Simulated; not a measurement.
# Ga in [Ar] 3d10 4s2 4p1: an all-electron calculation

What are the levels of neutral gallium, how large are its shells, and how does its energy divide?

Method: Dirac Kohn-Sham, HCTH/407, spin-unpolarised, spherical densities, finite nucleus; open shells fill j = l - 1/2 first. Code: a radial shooting solver on a logarithmic mesh, Libxc functionals.

## (1) Starting point

| Quantity | Value |
| --- | --- |
| element | gallium (Z = 31) |
| charge | 0 |
| electrons | 31 |
| configuration | [Ar] 3d10 4s2 4p1 |
| nuclear rms radius | 3.9973 fm |

## (2) The run

The run's settings:

```text
Z 31
configuration [Ar] 3d10 4s2 4p1 5s0 4d0
relativity Dirac
functional hcth_407
spin unpolarised
j_filling energy
nucleus finite rms 3.9973 fm
c 137.035999084
```

Run with:

```bash
> python run_ks.py task.json out
```

All runs below come from this command, one after another.

What does the calculation give?

**Answer**, as computed:

```
                        quantity                   value
                    total energy     -1945.29770 hartree
exchange-correlation share of it                  3.96 %
                            −T/E                  1.0197
          highest occupied level        4p1/2, -2.759 eV
    most extended occupied level  4p1/2, <r> = 3.49 bohr
 radius at density 0.001 e/bohr³               4.40 bohr
    maxima of the radial density                       3
         ionisation energy, NIST         5.999 (exp.) eV
```

4 principal shells are occupied and 3 maxima appear in the radial density; where shells overlap, one shows as a shoulder or not at all. −T/E is 1.020: with relativity the kinetic term as defined here no longer equals −E. Minus the highest eigenvalue, 2.759 eV, is 46 % of the tabulated ionisation energy (5.999 eV); the potential of a semilocal functional falls off too fast, so its top eigenvalue is too shallow. Spin polarisation and multiplet splitting are left out.

**Sources of the measured values.**

From NIST: ionisation energy of Ga 5.9993 eV.

Timing: the run behind this took 0.16 s on one thread of Arm Neoverse V2. The host was shared with other jobs.
